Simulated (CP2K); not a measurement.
# CH2Br2 (dibromomethane): PBE0/TZV2P-MOLOPT-PBE0-GTH (core potential)

Aim: the energy of CH2Br2 (dibromomethane). 

The calculation is run with CP2K 2026.2.

### Step 1. The system as given

CH2Br2 has 5 atoms, charge 0, and is taken as a singlet. As SMILES, `BrCBr`. The shape is that of a PBE0-D4/def2-TZVP optimisation.

Bond lengths: Br1–C2 1.922 Å, C2–Br3 1.922 Å, C2–H4 1.084 Å, C2–H5 1.084 Å. Angles: Br1–C2–Br3 113.8°, Br1–C2–H4 107.8°, Br1–C2–H5 107.8°, Br3–C2–H4 107.8°, Br3–C2–H5 107.8°, H4–C2–H5 112.1°.

### Step 2. A single-point energy at PBE0/TZV2P-MOLOPT-PBE0-GTH (core potential)

gas.inp

```
&GLOBAL
  PROJECT_NAME gas
  RUN_TYPE ENERGY
  PRINT_LEVEL MEDIUM
&END

&FORCE_EVAL
  METHOD QS
  &DFT
    BASIS_SET_FILE_NAME BASIS_MOLOPT_UZH
    BASIS_SET_FILE_NAME BASIS_ADMM_UZH
    POTENTIAL_FILE_NAME POTENTIAL_UZH
    ! Quickstep
    &QS
      METHOD GPW
      EPS_DEFAULT 1.0E-10
    &END
    ! real-space grids
    &MGRID
      CUTOFF 400
      REL_CUTOFF 50
      NGRIDS 4
    &END
    &POISSON
      PERIODIC NONE
      POISSON_SOLVER WAVELET
    &END
    &SCF
      SCF_GUESS ATOMIC
      EPS_SCF 1.0E-06
      MAX_SCF 40
      &OT
        MINIMIZER CG
        PRECONDITIONER FULL_ALL
      &END
      &OUTER_SCF
        EPS_SCF 1.0E-06
        MAX_SCF 5
      &END
    &END
    &XC
      &XC_FUNCTIONAL
        &PBE
          SCALE_X 0.75
          SCALE_C 1.0
        &END
      &END
      &HF
        FRACTION 0.25
        &SCREENING
          EPS_SCHWARZ 1.0E-09
        &END
        &MEMORY
          MAX_MEMORY 1050
        &END
      &END
    &END
    &AUXILIARY_DENSITY_MATRIX_METHOD
      ADMM_TYPE ADMMS
      EXCH_CORRECTION_FUNC PBEX
    &END
    ! extra output
    &PRINT
      &MOMENTS
        PERIODIC F
        REFERENCE COM
        MAX_MOMENT 1
      &END
      &MO_CUBES
        NLUMO 5
        NHOMO -1
        WRITE_CUBE F
      &END
      &HIRSHFELD OFF
      &END
    &END
  &END
  ! structure
  &SUBSYS
    ! vacuum box
    &CELL
      ABC 12.5 12.5 12.5
      PERIODIC NONE
    &END
    &COORD
      Br    -0.582370    -0.873340     1.500320
      C     -0.105050     0.124070    -0.071970
      Br     1.613500    -0.344140    -0.794330
      H     -0.075830     1.173320     0.198040
      H     -0.850250    -0.079900    -0.832070
    &END
    &TOPOLOGY
      &CENTER_COORDINATES
      &END
    &END
    &KIND Br
      BASIS_SET ORB TZV2P-MOLOPT-PBE0-GTH-q7
      BASIS_SET AUX_FIT admm-tzp-q7
      POTENTIAL GTH-PBE0-q7
    &END
    &KIND C
      BASIS_SET ORB TZV2P-MOLOPT-PBE0-GTH-q4
      BASIS_SET AUX_FIT admm-tzp-q4
      POTENTIAL GTH-PBE0-q4
    &END
    &KIND H
      BASIS_SET ORB TZV2P-MOLOPT-PBE0-GTH-q1
      BASIS_SET AUX_FIT admm-tzp-q1
      POTENTIAL GTH-PBE0-q1
    &END
  &END
&END
```

The run is started by

```
$ OMP_NUM_THREADS=1 cp2k.psmp -i gas.inp -o gas.out
```

Q: Predict the results. Wanted: total energy; dipole moment; HOMO energy; LUMO energy; HOMO–LUMO gap.

Answer, from the run:

At PBE0/TZV2P-MOLOPT-PBE0-GTH (core potential):

```
     quantity         value
 total energy  -33.80980 Eh
dipole moment        1.43 D
  HOMO energy      -8.13 eV
  LUMO energy      -0.92 eV
HOMO–LUMO gap       7.21 eV
```

In words: Experiment gives 1.43 D for the dipole moment (NIST CCCBDB), so the computed value is within 0.01 D.

**Sources of the measured values.**

From NIST CCCBDB, for the gas: dipole moment 1.43 D.

Run time: the CP2K run behind this (5 atoms in its input) took 2.6 min (wall time) on one thread of Arm Neoverse V2. The host was shared, so the time is rough.
